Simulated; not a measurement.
# GaSiO (sextet): one geometry, many settings

Aim: run GaSiO (sextet) at one geometry under a spread of methods and options, and see what each costs and gives.

The runs use an electronic-structure code, Gaussian basis; the settings change from run to run.

47 further runs of the same task are left out: 7 for a known fault of the program, 29 that didn't finish, 11 set aside as unsound or not needed.

## Step 1: What is computed

The geometry is a PBE0/def2-TZVP stationary point (not a proven minimum) of the parent state, kept for this charge and spin. No spin-orbit coupling is included. The filled d shell of Ga may be among the frozen orbitals whatever the setting's name suggests; the logs give the count.

3 atoms, charge 0, spin multiplicity 6.

Atoms are counted from 1 here; the program's logs count them from 0.

Bond lengths: O1–Ga2 1.670 Å, Ga2–Si3 2.328 Å. Angles: O1–Ga2–Si3 180.0°.

## Step 2: MP2 on ROHF/6-31G*

in.yaml

```yaml
crystal:
  periodic: [false, false, false]
  atoms:
    - {symbol: O, position_ang: [0.000000, 0.000000, -1.889360]}
    - {symbol: Ga, position_ang: [0.000000, 0.000000, -0.219260]}
    - {symbol: Si, position_ang: [0.000000, 0.000000, 2.108620]}
basis:
  gaussian: {orbitals: "6-31G*", fitting: {mean_field: def2-universal-jkfit}}
magnetization: {spin_polarized: false, initial_magnetization: 5}
correlation: {method: mp2, electrons: outside_noble_gas}
scf: {lower_state_search: off}
```

Run with:

```
> dft run in.yaml --threads 1 --pin off --events-out ev --progress --plain --max-ram 2393MiB
```

Log:

```text
Functional definition: HF
  name "HF"
  cite "Fock, Z. Phys. 61, 126 (1930) doi:10.1007/BF01340294"
  parent pbe
  exchange = exact_x
  correlation = 0
these checks for a lower state are left out or cut short: stability, starts, cluster_reference, orbital_swaps, neighbouring_geometries, increment
471 factors; integrals over basis functions are off by at most 3.5e-2 eV
mean field evaluation 1: about -62218.3363 eV, gradient 1.5e1 eV
mean field evaluation 2: about -62219.1182 eV, gradient 9.0e0 eV
mean field evaluation 4: about -62219.4532 eV, gradient 9.9e-1 eV
mean field evaluation 8: about -62219.5036 eV, gradient 2.6e-3 eV
mean field -62219.50360271 eV, -2286.5245835052 hartree, gradient 1.9e-6 eV, S^2 8.750000; 0 other end points of the search recorded, 0 dependent functions left out
20 core orbitals not correlated, not the lowest: weight in the atoms' cores, before any rotation towards them, 0.731 or more for the frozen orbitals, at most 0.262 for the correlated occupied ones
reference -62219.50360271 eV, -2286.5245835052 hartree; 9, 4 occupied and 40, 45 virtual orbitals, 471 factors
second order -6.17901700 eV of doubles, -0.10886147 eV of singles
Total energy: -62225.79148118 eV, -2286.7556587770 hartree
Checks for a lower state left out: stability, starts, cluster_reference, orbital_swaps, neighbouring_geometries, increment
```

It took 1.4 s on 1 thread of AMD EPYC, shared host.

## Step 3: HF/cc-pVDZ

in.yaml

```yaml
crystal:
  periodic: [false, false, false]
  atoms:
    - {symbol: O, position_ang: [0.000000, 0.000000, -1.889360]}
    - {symbol: Ga, position_ang: [0.000000, 0.000000, -0.219260]}
    - {symbol: Si, position_ang: [0.000000, 0.000000, 2.108620]}
basis:
  gaussian: {orbitals: cc-pVDZ, fitting: {mean_field: def2-universal-jkfit}, point_charges: [{charge: 0.50, position_ang: [4.302, 0.850, 0.606]}]}
magnetization: {spin_polarized: true, initial_magnetization: 5}
hamiltonian: {xc: hf}
scf: {lower_state_search: light}
output: {forces: true, orbitals: {seedname: orbitals}}
```

Launched as before.

Log:

```text
Functional definition: HF
  name "HF"
  cite "Fock, Z. Phys. 61, 126 (1930) doi:10.1007/BF01340294"
  parent pbe
  exchange = exact_x
  correlation = 0
471 factors; integrals over basis functions are off by at most 9.0e-2 eV
mean field evaluation 1: about -62225.6381 eV, gradient 8.8e0 eV
mean field evaluation 2: about -62226.4737 eV, gradient 3.4e0 eV
mean field evaluation 4: about -62226.8520 eV, gradient 1.4e0 eV
mean field evaluation 8: about -62227.0391 eV, gradient 4.1e-1 eV
mean field evaluation 16: about -62227.1244 eV, gradient 4.4e-2 eV
mean field evaluation 32: about -62226.3943 eV, gradient 1.4e1 eV
mean field evaluation 64: about -62227.2526 eV, gradient 9.1e-2 eV
mean field evaluation 96: about -62227.1110 eV, gradient 6.0e-1 eV
mean field evaluation 128: about -62227.2781 eV, gradient 2.8e-2 eV
mean field evaluation 160: about -62227.2784 eV, gradient 2.7e-2 eV
mean field evaluation 192: about -62219.8681 eV, gradient 1.5e1 eV
mean field evaluation 224: about -62227.1951 eV, gradient 5.2e-1 eV
mean field evaluation 256: about -62223.9420 eV, gradient 2.0e0 eV
mean field evaluation 288: about -62226.8528 eV, gradient 1.4e0 eV
mean field evaluation 320: about -62226.9965 eV, gradient 1.7e0 eV
mean field -62227.28082602 eV, -2286.8103911903 hartree, gradient 6.5e-6 eV, S^2 8.766324; 5 other end points of the search recorded, 0 dependent functions left out
the calculation of the forces begins
reference -62227.28082602 eV, -2286.8103911903 hartree; 29, 24 occupied and 30, 35 virtual orbitals, 471 factors
Total energy: -62227.28082602 eV, -2286.8103911903 hartree
Atom 0 at     0.000000     0.000000    -1.889360 Å, force    -1.516443    -0.299626    -5.962168 eV/Å
Atom 1 at     0.000000     0.000000    -0.219260 Å, force     2.766114     0.546542     4.866410 eV/Å
Atom 2 at     0.000000     0.000000     2.108620 Å, force    -1.156856    -0.228577     1.150850 eV/Å
Dipole moment:    -0.516263    -0.102005     0.405799 e Å
```

It took 30 s on 1 thread of AMD EPYC, shared host.

From the report: ⟨S²⟩ of the determinant 8.766 (pure sextet: 8.75).

## Step 4: HF/6-31G

in.yaml

```yaml
crystal:
  periodic: [false, false, false]
  atoms:
    - {symbol: O, position_ang: [0.000000, 0.000000, -1.889360]}
    - {symbol: Ga, position_ang: [0.000000, 0.000000, -0.219260]}
    - {symbol: Si, position_ang: [0.000000, 0.000000, 2.108620]}
basis:
  gaussian: {orbitals: 6-31G}
magnetization: {spin_polarized: true, initial_magnetization: 5}
hamiltonian: {xc: hf}
scf: {lower_state_search: light}
output: {orbitals: {seedname: orbitals}}
```

Same command.

Log:

```text
Functional definition: HF
  name "HF"
  cite "Fock, Z. Phys. 61, 126 (1930) doi:10.1007/BF01340294"
  parent pbe
  exchange = exact_x
  correlation = 0
472 factors; integrals over basis functions are off by at most 1.8e-4 eV
mean field evaluation 1: about -62216.4751 eV, gradient 8.5e0 eV
mean field evaluation 2: about -62216.5429 eV, gradient 8.5e0 eV
mean field evaluation 4: about -62217.5563 eV, gradient 2.6e0 eV
mean field evaluation 8: about -62217.7948 eV, gradient 3.6e-1 eV
mean field evaluation 16: about -62217.8015 eV, gradient 1.0e-2 eV
mean field evaluation 32: about -62217.8318 eV, gradient 1.7e-1 eV
mean field evaluation 64: about -62217.7538 eV, gradient 2.8e-1 eV
mean field evaluation 96: about -62217.8110 eV, gradient 1.1e-1 eV
mean field evaluation 128: about -62217.8106 eV, gradient 1.3e-1 eV
mean field evaluation 160: about -62217.8266 eV, gradient 1.4e-1 eV
mean field evaluation 192: about -62216.3621 eV, gradient 2.6e-1 eV
mean field evaluation 224: about -62217.2652 eV, gradient 3.7e0 eV
mean field evaluation 256: about -62217.3972 eV, gradient 1.9e-2 eV
mean field evaluation 288: about -62217.6706 eV, gradient 3.5e-1 eV
mean field evaluation 320: about -62217.2709 eV, gradient 3.8e0 eV
mean field evaluation 352: about -62213.9283 eV, gradient 9.3e0 eV
mean field evaluation 384: about -62217.8342 eV, gradient 9.1e-5 eV
mean field -62217.83415210 eV, -2286.4632323268 hartree, gradient 1.5e-5 eV, S^2 8.763590; 8 other end points of the search recorded, 0 dependent functions left out
reference -62217.83415210 eV, -2286.4632323268 hartree; 29, 24 occupied and 22, 27 virtual orbitals, 472 factors
Total energy: -62217.83415210 eV, -2286.4632323268 hartree
```

Run time: 17 s. Hardware: 1 thread of AMD EPYC, shared host.

From the report: ⟨S²⟩ of the determinant 8.764 (pure sextet: 8.75).

## Step 5: HF/STO-3G

in.yaml

```yaml
crystal:
  periodic: [false, false, false]
  atoms:
    - {symbol: O, position_ang: [0.000000, 0.000000, -1.889360]}
    - {symbol: Ga, position_ang: [0.000000, 0.000000, -0.219260]}
    - {symbol: Si, position_ang: [0.000000, 0.000000, 2.108620]}
basis:
  gaussian: {orbitals: STO-3G}
magnetization: {spin_polarized: false, initial_magnetization: 5}
hamiltonian: {xc: hf}
output: {forces: true, orbitals: {seedname: orbitals}}
```

Same command.

Log:

```text
Functional definition: HF
  name "HF"
  cite "Fock, Z. Phys. 61, 126 (1930) doi:10.1007/BF01340294"
  parent pbe
  exchange = exact_x
  correlation = 0
341 factors; integrals over basis functions are off by at most 3.4e-5 eV
mean field evaluation 1: about -61466.0533 eV, gradient 6.7e1 eV
mean field evaluation 2: about -61466.1218 eV, gradient 6.7e1 eV
mean field evaluation 4: about -61478.5596 eV, gradient 3.9e1 eV
mean field evaluation 8: about -61498.3886 eV, gradient 6.7e0 eV
mean field evaluation 16: about -61501.8039 eV, gradient 8.6e0 eV
mean field evaluation 32: about -61504.6363 eV, gradient 1.4e-2 eV
mean field evaluation 64: about -61503.0810 eV, gradient 6.2e-4 eV
mean field evaluation 96: about -61503.5914 eV, gradient 6.6e0 eV
mean field evaluation 128: about -61504.5294 eV, gradient 1.8e0 eV
mean field evaluation 160: about -61504.3653 eV, gradient 2.6e0 eV
mean field evaluation 192: about -61504.3445 eV, gradient 3.2e0 eV
mean field evaluation 224: about -61504.4082 eV, gradient 1.8e0 eV
mean field evaluation 256: about -61503.2233 eV, gradient 5.4e0 eV
mean field evaluation 288: about -61502.6970 eV, gradient 2.2e0 eV
mean field evaluation 320: about -61498.8659 eV, gradient 7.1e0 eV
mean field evaluation 352: about -61501.4848 eV, gradient 4.6e0 eV
mean field evaluation 384: about -61403.6374 eV, gradient 1.2e2 eV
mean field evaluation 416: about -61504.3196 eV, gradient 1.0e0 eV
mean field evaluation 448: about -61500.0454 eV, gradient 1.3e1 eV
mean field evaluation 480: about -61504.6359 eV, gradient 1.2e-3 eV
mean field -61504.63638453 eV, -2260.2536977917 hartree, gradient 1.9e-6 eV, S^2 8.750000; 8 other end points of the search recorded, 0 dependent functions left out
the calculation of the forces begins
reference -61504.63638453 eV, -2260.2536977917 hartree; 29, 24 occupied and 3, 8 virtual orbitals, 341 factors
Total energy: -61504.63638453 eV, -2260.2536977917 hartree
Atom 0 at     0.000000     0.000000    -1.889360 Å, force     0.000000     0.000000    -6.834566 eV/Å
Atom 1 at     0.000000     0.000000    -0.219260 Å, force     0.000000    -0.000000     4.771223 eV/Å
Atom 2 at     0.000000     0.000000     2.108620 Å, force    -0.000000     0.000000     2.063343 eV/Å
Dipole moment:     0.000000     0.000000     0.628238 e Å
```

Run time: 22 s. Hardware: 1 thread of AMD EPYC, shared host.

## Step 6: BCCD on UHF/cc-pVDZ

in.yaml

```yaml
crystal:
  periodic: [false, false, false]
  atoms:
    - {symbol: O, position_ang: [0.000000, 0.000000, -1.889360]}
    - {symbol: Ga, position_ang: [0.000000, 0.000000, -0.219260]}
    - {symbol: Si, position_ang: [0.000000, 0.000000, 2.108620]}
basis:
  gaussian: {orbitals: cc-pVDZ, point_charges: [{charge: 1.00, position_ang: [3.479, -0.798, 0.966]}]}
magnetization: {spin_polarized: true, initial_magnetization: 5}
correlation: {method: bccd, electrons: outside_noble_gas}
scf: {omitted_lower_state_checks: [cluster_reference]}
```

Same command.

Log:

```text
Functional definition: HF
  name "HF"
  cite "Fock, Z. Phys. 61, 126 (1930) doi:10.1007/BF01340294"
  parent pbe
  exchange = exact_x
  correlation = 0
these checks for a lower state are left out or cut short: cluster_reference
639 factors; integrals over basis functions are off by at most 7.3e-4 eV
mean field evaluation 1: about -62225.6904 eV, gradient 8.7e0 eV
mean field evaluation 2: about -62225.7066 eV, gradient 8.7e0 eV
mean field evaluation 4: about -62226.9961 eV, gradient 2.4e0 eV
mean field evaluation 8: about -62227.5210 eV, gradient 5.3e-1 eV
mean field evaluation 16: about -62227.5688 eV, gradient 2.9e-2 eV
mean field evaluation 32: about -62227.7206 eV, gradient 1.1e-2 eV
mean field evaluation 64: about -62225.1803 eV, gradient 6.5e0 eV
mean field evaluation 96: about -62227.5850 eV, gradient 6.9e-1 eV
mean field evaluation 128: about -62227.7201 eV, gradient 8.3e-2 eV
mean field -62227.72064647 eV, -2286.8265542939 hartree, gradient 2.0e-6 eV, S^2 8.766561; 14 other end points of the search recorded, 0 dependent functions left out
20 core orbitals not correlated, not the lowest: weight in the atoms' cores, before any rotation towards them, 0.724 or more for the frozen orbitals, at most 0.270 for the correlated occupied ones
reference -62227.72064647 eV, -2286.8265542939 hartree; 9, 4 occupied and 30, 35 virtual orbitals, 639 factors
second order -6.02385678 eV of doubles, -0.00000000 eV of singles
cycle   1  -6.54429929 eV  change   -5.2e-1 eV  update   9.0e-2
cycle   2  -6.76797537 eV  change   -2.2e-1 eV  update   4.0e-2
cycle   3  -6.86639600 eV  change   -9.8e-2 eV  update   3.1e-2
cycle   4  -6.86383350 eV  change    2.6e-3 eV  update   1.6e-2
cycle   5  -6.86602176 eV  change   -2.2e-3 eV  update   9.0e-3
cycle   6  -6.86988262 eV  change   -3.9e-3 eV  update   5.8e-3
cycle   7  -6.87019735 eV  change   -3.1e-4 eV  update   4.0e-3
cycle   8  -6.87164974 eV  change   -1.5e-3 eV  update   3.1e-3
cycle   9  -6.87202062 eV  change   -3.7e-4 eV  update   2.0e-3
cycle  10  -6.87055423 eV  change    1.5e-3 eV  update   1.1e-3
cycle  11  -6.87050926 eV  change    4.5e-5 eV  update   6.7e-4
cycle  12  -6.87071659 eV  change   -2.1e-4 eV  update   4.0e-4
cycle  13  -6.87080572 eV  change   -8.9e-5 eV  update   2.5e-4
cycle  14  -6.87079441 eV  change    1.1e-5 eV  update   1.5e-4
cycle  15  -6.87069958 eV  change    9.5e-5 eV  update   9.3e-5
cycle  16  -6.87065520 eV  change    4.4e-5 eV  update   4.9e-5
cycle  17  -6.87065760 eV  change   -2.4e-6 eV  update   2.8e-5
cycle  18  -6.87064911 eV  change    8.5e-6 eV  update   1.7e-5
cycle  19  -6.87065139 eV  change   -2.3e-6 eV  update   1.1e-5
Total energy: -62234.59129787 eV, -2287.0790460755 hartree
Checks for a lower state left out: cluster_reference
```

Wall time 32 s (1 thread of AMD EPYC, shared host).

From the report: ⟨S²⟩ of the determinant 8.767 (pure sextet: 8.75); correlation -6.8707 eV; largest double amplitude 0.06.

## Step 7: HF/def2-SVP

in.yaml

```yaml
crystal:
  periodic: [false, false, false]
  atoms:
    - {symbol: O, position_ang: [0.000000, 0.000000, -1.889360]}
    - {symbol: Ga, position_ang: [0.000000, 0.000000, -0.219260]}
    - {symbol: Si, position_ang: [0.000000, 0.000000, 2.108620]}
basis:
  gaussian: {orbitals: def2-SVP}
magnetization: {spin_polarized: false, initial_magnetization: 5}
hamiltonian: {xc: hf}
accuracy: high
output: {orbitals: {seedname: orbitals}}
```

The command is unchanged.

Log:

```text
Functional definition: HF
  name "HF"
  cite "Fock, Z. Phys. 61, 126 (1930) doi:10.1007/BF01340294"
  parent pbe
  exchange = exact_x
  correlation = 0
1085 factors; integrals over basis functions are off by at most 4.4e-9 eV
mean field evaluation 1: about -62215.3603 eV, gradient 1.5e1 eV
mean field evaluation 2: about -62215.4164 eV, gradient 1.5e1 eV
mean field evaluation 4: about -62216.4405 eV, gradient 2.8e0 eV
mean field evaluation 8: about -62216.5302 eV, gradient 5.7e-1 eV
mean field evaluation 16: about -62216.5494 eV, gradient 8.1e-5 eV
mean field evaluation 32: about -62216.5494 eV, gradient 1.1e-5 eV
mean field evaluation 64: about -62216.5637 eV, gradient 3.3e-4 eV
mean field evaluation 96: about -62216.5965 eV, gradient 4.1e-1 eV
mean field evaluation 128: about -62216.5753 eV, gradient 4.6e-1 eV
mean field evaluation 160: about -62216.6807 eV, gradient 3.0e-1 eV
mean field evaluation 192: about -62216.5524 eV, gradient 2.8e-1 eV
mean field evaluation 224: about -62214.7373 eV, gradient 7.8e-1 eV
mean field evaluation 256: about -62214.9713 eV, gradient 8.6e-1 eV
mean field evaluation 288: about -62215.8983 eV, gradient 8.4e0 eV
mean field evaluation 320: about -62216.5494 eV, gradient 3.3e-3 eV
mean field -62216.69081864 eV, -2286.4212155972 hartree, gradient 4.8e-8 eV, S^2 8.750000; 8 other end points of the search recorded, 0 dependent functions left out
reference -62216.69081864 eV, -2286.4212155972 hartree; 29, 24 occupied and 35, 40 virtual orbitals, 1085 factors
Total energy: -62216.69081864 eV, -2286.4212155972 hartree
```

Wall time 34 s (1 thread of AMD EPYC, shared host).

## Step 8: The runs in one table

| level | correlated | functions | energy (eV) | time |
| --- | --- | --- | --- | --- |
| MP2 on ROHF/6-31G* | outside noble gas | 69 | -62225.7915 | 1.4 s |
| HF/cc-pVDZ (beside a point charge) |  | 59 | -62227.2808 | 30 s |
| HF/6-31G |  | 51 | -62217.8342 | 17 s |
| HF/STO-3G |  | 32 | -61504.6364 | 22 s |
| BCCD on UHF/cc-pVDZ (beside a point charge) | outside noble gas | 59 | -62234.5913 | 32 s |
| HF/def2-SVP |  | 64 | -62216.6908 | 34 s |

## Step 9: Outcome

| quantity | value |
| --- | --- |
| runs | 6 |
| quickest | MP2 on ROHF/6-31G*, 1.4 s |
| slowest | HF/def2-SVP, 34 s |

In words: Total energies in different bases, with other cores or another treatment of relativity can't be set against each other. HF/def2-SVP took 23 times as long as MP2 on ROHF/6-31G*; the jobs differ in more than the method.
